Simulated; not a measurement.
# CHGaN (sextet): one geometry, many settings

What do other methods and options give for CHGaN (sextet) at this geometry, and how long do they take?

Method: the settings change from run to run; program: unnamed code, Gaussian basis.

19 further runs of the same task are left out: 6 that didn't finish, 13 set aside as unsound or not needed.

**1. What is computed**

The geometry is a PBE0/def2-TZVP stationary point (not a proven minimum) of the parent state, kept for this charge and spin. No spin-orbit coupling is included. The filled d shell of Ga may be among the frozen orbitals whatever the setting's name suggests; the logs give the count.

4 atoms, charge 0, spin multiplicity 6.

Atoms are counted from 1 here; the program's logs count them from 0.

Bond lengths: Ga1–C2 1.835 Å, C2–N3 1.210 Å, N3–H4 1.011 Å. Angles: Ga1–C2–N3 173.7°, C2–N3–H4 130.3°.

**2. MP2 on UHF/cc-pVDZ**

The input, in.yaml:

```yaml
crystal:
  periodic: [false, false, false]
  atoms:
    - {symbol: Ga, position_ang: [0.000000, -0.120036, 2.160747]}
    - {symbol: C, position_ang: [0.000004, -0.109565, 0.325504]}
    - {symbol: N, position_ang: [-0.000001, -0.234964, -0.877884]}
    - {symbol: H, position_ang: [-0.000002, 0.464565, -1.608367]}
basis:
  gaussian: {orbitals: cc-pVDZ, point_charges: [{charge: 1.00, position_ang: [4.881, -0.199, -0.736]}]}
magnetization: {spin_polarized: true, initial_magnetization: 5}
correlation: {method: mp2, electrons: valence}
```

Command:

```bash
dft run in.yaml --threads 1 --pin off --events-out ev --progress --plain --max-ram 2393MiB
```

What it wrote:

```text
Functional definition: HF
  name "HF"
  cite "Fock, Z. Phys. 61, 126 (1930) doi:10.1007/BF01340294"
  parent pbe
  exchange = exact_x
  correlation = 0
638 factors; integrals over basis functions are off by at most 1.5e-3 eV
mean field evaluation 1: about -54850.5978 eV, gradient 1.3e1 eV
mean field evaluation 2: about -54850.7306 eV, gradient 1.3e1 eV
mean field evaluation 4: about -54852.9071 eV, gradient 2.6e0 eV
mean field evaluation 8: about -54853.0521 eV, gradient 2.1e-1 eV
mean field evaluation 16: about -54853.0558 eV, gradient 1.0e-1 eV
mean field evaluation 32: about -54853.0953 eV, gradient 9.1e-2 eV
mean field evaluation 64: about -54853.0471 eV, gradient 2.0e-2 eV
mean field evaluation 96: about -54853.0708 eV, gradient 3.7e-1 eV
mean field evaluation 128: about -54853.0405 eV, gradient 2.1e-4 eV
mean field -54853.09730884 eV, -2015.8141453352 hartree, gradient 4.3e-6 eV, S^2 8.772140; 12 other end points of the search recorded, 0 dependent functions left out
11 core orbitals not correlated: weight in the atoms' cores, before any rotation towards them, 1.000 or more for the frozen orbitals, at most 0.000 for the correlated occupied ones
reference -54853.09730884 eV, -2015.8141453352 hartree; 14, 9 occupied and 35, 40 virtual orbitals, 638 factors
second order -6.85345159 eV of doubles, -0.00000000 eV of singles
Total energy: -54859.95076043 eV, -2016.0660050357 hartree
```

Run time: 6.5 s. Hardware: 1 thread of Arm Neoverse V1, shared host.

From the report: ⟨S²⟩ of the determinant 8.772 (pure sextet: 8.75).

**3. BCCD(T) on UHF/cc-pVDZ**

Edit in.yaml of step 2 so:

```diff
@@ -8,4 +8,5 @@
 basis:
-  gaussian: {orbitals: cc-pVDZ, point_charges: [{charge: 1.00, position_ang: [4.881, -0.199, -0.736]}]}
+  gaussian: {orbitals: cc-pVDZ}
 magnetization: {spin_polarized: true, initial_magnetization: 5}
-correlation: {method: mp2, electrons: valence}
+correlation: {method: bccd_t, electrons: outside_noble_gas}
+scf: {lower_state_search: light}
```

Same command.

What it wrote, shortened:

```text
Functional definition: HF
  name "HF"
  cite "Fock, Z. Phys. 61, 126 (1930) doi:10.1007/BF01340294"
  parent pbe
[...]
638 factors; integrals over basis functions are off by at most 1.5e-3 eV
[...]
mean field -54853.10304793 eV, -2015.8143562429 hartree, gradient 9.0e-6 eV, S^2 8.773227; 16 other end points of the search recorded, 0 dependent functions left out
determinant -54853.10304793 eV, -2015.8143562429 hartree, with singles and doubles -54860.33950370 eV, -2016.0802910874 hartree
determinant -54853.09274298 eV, -2015.8139775429 hartree, with singles and doubles -54860.31874564 eV, -2016.0795282427 hartree
determinant -54852.98389199 eV, -2015.8099773427 hartree, with singles and doubles -54860.28568164 eV, -2016.0783131632 hartree
determinant -54852.95102353 eV, -2015.8087694491 hartree, with singles and doubles -54860.12688782 eV, -2016.0724775977 hartree
[...]
determinant -54853.09274298 eV, -2015.8139775429 hartree, with singles and doubles -54860.32005810 eV, -2016.0795764747 hartree
determinant -54852.98389199 eV, -2015.8099773427 hartree, with singles and doubles -54860.29010647 eV, -2016.0784757725 hartree
determinant -54852.95102353 eV, -2015.8087694491 hartree, with singles and doubles -54860.13073286 eV, -2016.0726189005 hartree
16 core orbitals not correlated, not the lowest: weight in the atoms' cores, before any rotation towards them, 0.970 or more for the frozen orbitals, at most 0.038 for the correlated occupied ones
reference -54853.10304793 eV, -2015.8143562429 hartree; 9, 4 occupied and 35, 40 virtual orbitals, 638 factors
second order -6.36768009 eV of doubles, -0.00000000 eV of singles
cycle   1  -7.23431823 eV  change    9.4e-3 eV  update   1.3e-2
[...]
cycle  22  -7.23066352 eV  change   -1.1e-5 eV  update   6.1e-6
perturbative correction -0.22284127 eV, -0.0081892656 hartree
Total energy: -54860.55655273 eV, -2016.0882674919 hartree
```

Run time: 32 s. Hardware: 1 thread of Arm Neoverse V1, shared host.

From the report: ⟨S²⟩ of the determinant 8.773 (pure sextet: 8.75); correlation -7.4535 eV; largest double amplitude 0.05.

**4. HF/cc-pVDZ**

Edit in.yaml of step 3 so:

```diff
@@ -10,3 +10,4 @@
 magnetization: {spin_polarized: true, initial_magnetization: 5}
-correlation: {method: bccd_t, electrons: outside_noble_gas}
-scf: {lower_state_search: light}
+hamiltonian: {xc: hf}
+scf: {lower_state_search: full}
+output: {forces: true, orbitals: {seedname: orbitals}}
```

The command is unchanged.

What it wrote, shortened:

```text
Functional definition: HF
  name "HF"
  cite "Fock, Z. Phys. 61, 126 (1930) doi:10.1007/BF01340294"
  parent pbe
[...]
638 factors; integrals over basis functions are off by at most 1.5e-3 eV
[...]
mean field -54853.10304776 eV, -2015.8143562366 hartree, gradient 5.2e-6 eV, S^2 8.773227; 9 other end points of the search recorded, 0 dependent functions left out
[...]
reference -54853.10304776 eV, -2015.8143562366 hartree; 25, 20 occupied and 35, 40 virtual orbitals, 638 factors
Total energy: -54853.10304776 eV, -2015.8143562366 hartree
Atom 0 at     0.000000    -0.120036     2.160747 Å, force     0.007657    -0.023555     2.190122 eV/Å
Atom 1 at     0.000004    -0.109565     0.325504 Å, force    -0.018073     2.020915    11.745516 eV/Å
Atom 2 at    -0.000001    -0.234964    -0.877884 Å, force     0.008419    -2.618408   -14.195988 eV/Å
Atom 3 at    -0.000002     0.464565    -1.608367 Å, force     0.001996     0.621048     0.260349 eV/Å
Dipole moment:    -0.039067     0.226109    -0.494081 e Å
```

Wall time 9.5 s (1 thread of Arm Neoverse V1, shared host).

From the report: ⟨S²⟩ of the determinant 8.773 (pure sextet: 8.75).

**5. MRCISD+Q(7,6)/STO-3G**

The input, in.yaml:

```yaml
crystal:
  periodic: [false, false, false]
  atoms:
    - {symbol: Ga, position_ang: [0.000000, -0.120036, 2.160747]}
    - {symbol: C, position_ang: [0.000004, -0.109565, 0.325504]}
    - {symbol: N, position_ang: [-0.000001, -0.234964, -0.877884]}
    - {symbol: H, position_ang: [-0.000002, 0.464565, -1.608367]}
basis:
  gaussian: {orbitals: STO-3G}
magnetization: {spin_polarized: false, initial_magnetization: 5}
correlation: {method: fic_mrcisd_q, electrons: all, active_space: {window: {electrons: 7, orbitals: 6}, states: [{multiplicity: 6, weights: [0.5, 0.5, 0.5]}]}}
```

Same command.

What it wrote:

```text
Functional definition: HF
  name "HF"
  cite "Fock, Z. Phys. 61, 126 (1930) doi:10.1007/BF01340294"
  parent pbe
  exchange = exact_x
  correlation = 0
413 factors; integrals over basis functions are off by at most 5.7e-8 eV
mean field evaluation 1: about -54201.4007 eV, gradient 5.0e1 eV
mean field evaluation 2: about -54201.4891 eV, gradient 5.0e1 eV
mean field evaluation 4: about -54213.8104 eV, gradient 2.7e1 eV
mean field evaluation 8: about -54218.5039 eV, gradient 4.2e0 eV
mean field evaluation 16: about -54218.7529 eV, gradient 5.2e-2 eV
mean field evaluation 32: about -54219.0483 eV, gradient 1.2e-6 eV
mean field evaluation 64: about -54219.0475 eV, gradient 1.1e-1 eV
mean field evaluation 96: about -54216.1435 eV, gradient 2.2e0 eV
mean field evaluation 128: about -54217.8425 eV, gradient 9.5e0 eV
mean field evaluation 160: about -54219.0478 eV, gradient 5.4e-2 eV
mean field -54219.04826119 eV, -1992.5132726079 hartree, gradient 1.2e-6 eV, S^2 8.750000; 13 other end points of the search recorded, 0 dependent functions left out
reference -54219.04826119 eV, -1992.5132726079 hartree; 25, 20 occupied and 4, 9 virtual orbitals, 413 factors
state -54217.71057041 eV, -1992.4641133785 hartree
state -54216.37577894 eV, -1992.4150606968 hartree
state -54214.00424567 eV, -1992.3279084563 hartree
contracted CI cycle   1: correlation 0.00000000 eV, 0.0000000000 hartree, residual 1.45e1 eV
contracted CI cycle   2: correlation -4.22973967 eV, -0.1554400660 hartree, residual 3.32e0 eV
contracted CI cycle   3: correlation -4.57346152 eV, -0.1680716109 hartree, residual 1.16e0 eV
contracted CI cycle   4: correlation -4.60811397 eV, -0.1693450650 hartree, residual 3.85e-1 eV
contracted CI cycle   5: correlation -4.61228825 eV, -0.1694984668 hartree, residual 1.28e-1 eV
contracted CI cycle   6: correlation -4.61267651 eV, -0.1695127353 hartree, residual 5.56e-2 eV
contracted CI cycle   7: correlation -4.61273722 eV, -0.1695149664 hartree, residual 2.39e-2 eV
contracted CI cycle   8: correlation -4.61274918 eV, -0.1695154058 hartree, residual 1.29e-2 eV
contracted CI cycle   9: correlation -4.61275324 eV, -0.1695155549 hartree, residual 8.78e-3 eV
contracted CI cycle  10: correlation -4.61275540 eV, -0.1695156342 hartree, residual 5.72e-3 eV
contracted CI cycle  11: correlation -4.61275623 eV, -0.1695156647 hartree, residual 3.06e-3 eV
contracted CI cycle  12: correlation -4.61275651 eV, -0.1695156749 hartree, residual 2.21e-3 eV
contracted CI cycle  13: correlation -4.61275662 eV, -0.1695156793 hartree, residual 1.51e-3 eV
state -54217.71057041 eV, -1992.4641133785 hartree; corrected -54223.10795298 eV, -1992.6624635294 hartree
contracted CI cycle   1: correlation 0.00000000 eV, 0.0000000000 hartree, residual 1.28e1 eV
contracted CI cycle   2: correlation -2.99004998 eV, -0.1098823102 hartree, residual 2.68e0 eV
contracted CI cycle   3: correlation -3.20948541 eV, -0.1179464132 hartree, residual 8.77e-1 eV
contracted CI cycle   4: correlation -3.23818871 eV, -0.1190012400 hartree, residual 4.49e-1 eV
contracted CI cycle   5: correlation -3.24818805 eV, -0.1193687093 hartree, residual 3.18e-1 eV
contracted CI cycle   6: correlation -3.25220043 eV, -0.1195161615 hartree, residual 2.20e-1 eV
contracted CI cycle   7: correlation -3.25333862 eV, -0.1195579891 hartree, residual 1.22e-1 eV
contracted CI cycle   8: correlation -3.25366997 eV, -0.1195701661 hartree, residual 5.89e-2 eV
contracted CI cycle   9: correlation -3.25375592 eV, -0.1195733247 hartree, residual 3.27e-2 eV
contracted CI cycle  10: correlation -3.25378595 eV, -0.1195744281 hartree, residual 2.36e-2 eV
contracted CI cycle  11: correlation -3.25380278 eV, -0.1195750467 hartree, residual 2.06e-2 eV
contracted CI cycle  12: correlation -3.25381880 eV, -0.1195756352 hartree, residual 1.94e-2 eV
contracted CI cycle  13: correlation -3.25382905 eV, -0.1195760120 hartree, residual 1.25e-2 eV
contracted CI cycle  14: correlation -3.25383321 eV, -0.1195761649 hartree, residual 7.10e-3 eV
contracted CI cycle  15: correlation -3.25383465 eV, -0.1195762178 hartree, residual 4.72e-3 eV
contracted CI cycle  16: correlation -3.25383523 eV, -0.1195762392 hartree, residual 3.37e-3 eV
contracted CI cycle  17: correlation -3.25383550 eV, -0.1195762492 hartree, residual 2.33e-3 eV
state -54216.37577894 eV, -1992.4150606968 hartree; corrected -54220.02652641 eV, -1992.5492231917 hartree
contracted CI cycle   1: correlation 0.00000000 eV, 0.0000000000 hartree, residual 1.24e1 eV
contracted CI cycle   2: correlation -2.98199748 eV, -0.1095863860 hartree, residual 2.86e0 eV
contracted CI cycle   3: correlation -3.26403271 eV, -0.1199509895 hartree, residual 1.13e0 eV
contracted CI cycle   4: correlation -3.32488683 eV, -0.1221873373 hartree, residual 6.15e-1 eV
contracted CI cycle   5: correlation -3.34920162 eV, -0.1230808895 hartree, residual 5.78e-1 eV
contracted CI cycle   6: correlation -3.39393180 eV, -0.1247246930 hartree, residual 1.42e0 eV
contracted CI cycle   7: correlation -3.28009416 eV, -0.1205412372 hartree, residual 1.46e0 eV
contracted CI cycle   8: correlation -3.31286951 eV, -0.1217457088 hartree, residual 4.94e-1 eV
contracted CI cycle   9: correlation -3.31861794 eV, -0.1219569599 hartree, residual 2.52e-1 eV
contracted CI cycle  10: correlation -3.32016688 eV, -0.1220138824 hartree, residual 1.57e-1 eV
contracted CI cycle  11: correlation -3.32093117 eV, -0.1220419695 hartree, residual 1.21e-1 eV
contracted CI cycle  12: correlation -3.32162035 eV, -0.1220672964 hartree, residual 1.43e-1 eV
contracted CI cycle  13: correlation -3.32322889 eV, -0.1221264090 hartree, residual 2.67e-1 eV
contracted CI cycle  14: correlation -3.31724789 eV, -0.1219066115 hartree, residual 4.29e-1 eV
contracted CI cycle  15: correlation -3.32001088 eV, -0.1220081495 hartree, residual 1.52e-1 eV
contracted CI cycle  16: correlation -3.32060839 eV, -0.1220301075 hartree, residual 9.61e-2 eV
contracted CI cycle  17: correlation -3.32091730 eV, -0.1220414596 hartree, residual 9.25e-2 eV
contracted CI cycle  18: correlation -3.32125557 eV, -0.1220538908 hartree, residual 9.08e-2 eV
contracted CI cycle  19: correlation -3.32156030 eV, -0.1220650895 hartree, residual 8.02e-2 eV
contracted CI cycle  20: correlation -3.32176813 eV, -0.1220727274 hartree, residual 6.74e-2 eV
contracted CI cycle  21: correlation -3.32204622 eV, -0.1220829467 hartree, residual 9.41e-2 eV
contracted CI cycle  22: correlation -3.32298246 eV, -0.1221173528 hartree, residual 2.50e-1 eV
contracted CI cycle  23: correlation -3.32052677 eV, -0.1220271082 hartree, residual 2.51e-1 eV
contracted CI cycle  24: correlation -3.32147171 eV, -0.1220618341 hartree, residual 8.76e-2 eV
contracted CI cycle  25: correlation -3.32168612 eV, -0.1220697133 hartree, residual 6.24e-2 eV
contracted CI cycle  26: correlation -3.32180723 eV, -0.1220741640 hartree, residual 5.58e-2 eV
contracted CI cycle  27: correlation -3.32193324 eV, -0.1220787949 hartree, residual 6.29e-2 eV
contracted CI cycle  28: correlation -3.32210329 eV, -0.1220850442 hartree, residual 7.15e-2 eV
contracted CI cycle  29: correlation -3.32247006 eV, -0.1220985225 hartree, residual 1.34e-1 eV
contracted CI cycle  30: correlation -3.31963075 eV, -0.1219941799 hartree, residual 4.98e-1 eV
contracted CI cycle  31: correlation -3.32152088 eV, -0.1220636409 hartree, residual 8.09e-2 eV
contracted CI cycle  32: correlation -3.32168046 eV, -0.1220695053 hartree, residual 4.79e-2 eV
contracted CI cycle  33: correlation -3.32175458 eV, -0.1220722294 hartree, residual 3.83e-2 eV
contracted CI cycle  34: correlation -3.32187594 eV, -0.1220766893 hartree, residual 7.42e-2 eV
contracted CI cycle  35: correlation -3.32080505 eV, -0.1220373346 hartree, residual 3.58e-1 eV
contracted CI cycle  36: correlation -3.32154647 eV, -0.1220645813 hartree, residual 5.31e-2 eV
contracted CI cycle  37: correlation -3.32160419 eV, -0.1220667026 hartree, residual 2.94e-2 eV
contracted CI cycle  38: correlation -3.32162843 eV, -0.1220675933 hartree, residual 2.24e-2 eV
contracted CI cycle  39: correlation -3.32164436 eV, -0.1220681786 hartree, residual 1.79e-2 eV
contracted CI cycle  40: correlation -3.32165379 eV, -0.1220685254 hartree, residual 1.33e-2 eV
contracted CI cycle  41: correlation -3.32166196 eV, -0.1220688256 hartree, residual 1.56e-2 eV
contracted CI cycle  42: correlation -3.32171353 eV, -0.1220707206 hartree, residual 8.19e-2 eV
contracted CI cycle  43: correlation -3.32163542 eV, -0.1220678502 hartree, residual 2.35e-2 eV
contracted CI cycle  44: correlation -3.32164493 eV, -0.1220681998 hartree, residual 1.02e-2 eV
contracted CI cycle  45: correlation -3.32164728 eV, -0.1220682861 hartree, residual 6.86e-3 eV
contracted CI cycle  46: correlation -3.32164875 eV, -0.1220683400 hartree, residual 6.27e-3 eV
contracted CI cycle  47: correlation -3.32165080 eV, -0.1220684153 hartree, residual 8.19e-3 eV
contracted CI cycle  48: correlation -3.32165415 eV, -0.1220685387 hartree, residual 1.07e-2 eV
contracted CI cycle  49: correlation -3.32166752 eV, -0.1220690299 hartree, residual 3.22e-2 eV
contracted CI cycle  50: correlation -3.32163840 eV, -0.1220679595 hartree, residual 2.43e-2 eV
contracted CI cycle  51: correlation -3.32164602 eV, -0.1220682396 hartree, residual 7.92e-3 eV
contracted CI cycle  52: correlation -3.32164770 eV, -0.1220683013 hartree, residual 5.63e-3 eV
contracted CI cycle  53: correlation -3.32164928 eV, -0.1220683595 hartree, residual 8.25e-3 eV
contracted CI cycle  54: correlation -3.32165706 eV, -0.1220686456 hartree, residual 2.76e-2 eV
contracted CI cycle  55: correlation -3.32163887 eV, -0.1220679771 hartree, residual 1.82e-2 eV
contracted CI cycle  56: correlation -3.32164341 eV, -0.1220681438 hartree, residual 6.10e-3 eV
contracted CI cycle  57: correlation -3.32164427 eV, -0.1220681754 hartree, residual 3.51e-3 eV
contracted CI cycle  58: correlation -3.32164458 eV, -0.1220681868 hartree, residual 2.41e-3 eV
contracted CI cycle  59: correlation -3.32164484 eV, -0.1220681964 hartree, residual 2.85e-3 eV
contracted CI cycle  60: correlation -3.32164553 eV, -0.1220682217 hartree, residual 6.28e-3 eV
contracted CI cycle  61: correlation -3.32164232 eV, -0.1220681036 hartree, residual 1.39e-2 eV
contracted CI cycle  62: correlation -3.32164414 eV, -0.1220681707 hartree, residual 3.62e-3 eV
contracted CI cycle  63: correlation -3.32164442 eV, -0.1220681808 hartree, residual 2.38e-3 eV
contracted CI cycle  64: correlation -3.32164457 eV, -0.1220681864 hartree, residual 1.94e-3 eV
contracted CI cycle  65: correlation -3.32164471 eV, -0.1220681916 hartree, residual 2.11e-3 eV
contracted CI cycle  66: correlation -3.32164484 eV, -0.1220681964 hartree, residual 1.71e-3 eV
contracted CI cycle  67: correlation -3.32164493 eV, -0.1220681997 hartree, residual 1.41e-3 eV
contracted CI cycle  68: correlation -3.32164500 eV, -0.1220682023 hartree, residual 1.49e-3 eV
contracted CI cycle  69: correlation -3.32164519 eV, -0.1220682092 hartree, residual 3.58e-3 eV
contracted CI cycle  70: correlation -3.32164467 eV, -0.1220681902 hartree, residual 4.19e-3 eV
contracted CI cycle  71: correlation -3.32164486 eV, -0.1220681972 hartree, residual 1.43e-3 eV
contracted CI cycle  72: correlation -3.32164490 eV, -0.1220681986 hartree, residual 8.72e-4 eV
contracted CI cycle  73: correlation -3.32164492 eV, -0.1220681993 hartree, residual 6.25e-4 eV
contracted CI cycle  74: correlation -3.32164493 eV, -0.1220681996 hartree, residual 5.02e-4 eV
state -54214.00424567 eV, -1992.3279084563 hartree; corrected -54217.97891250 eV, -1992.4739747683 hartree
Total energy: -54220.37113063 eV, -1992.5618871631 hartree
```

Run time: 9 s. Hardware: 1 thread of Arm Neoverse V1, shared host.

From the report: 6 determinants; active occupations (of the averaged states) 1.33, 1.33, 1.33, 1.00, 1.00, 1.00.

(Part 1 of 2 ends here.)
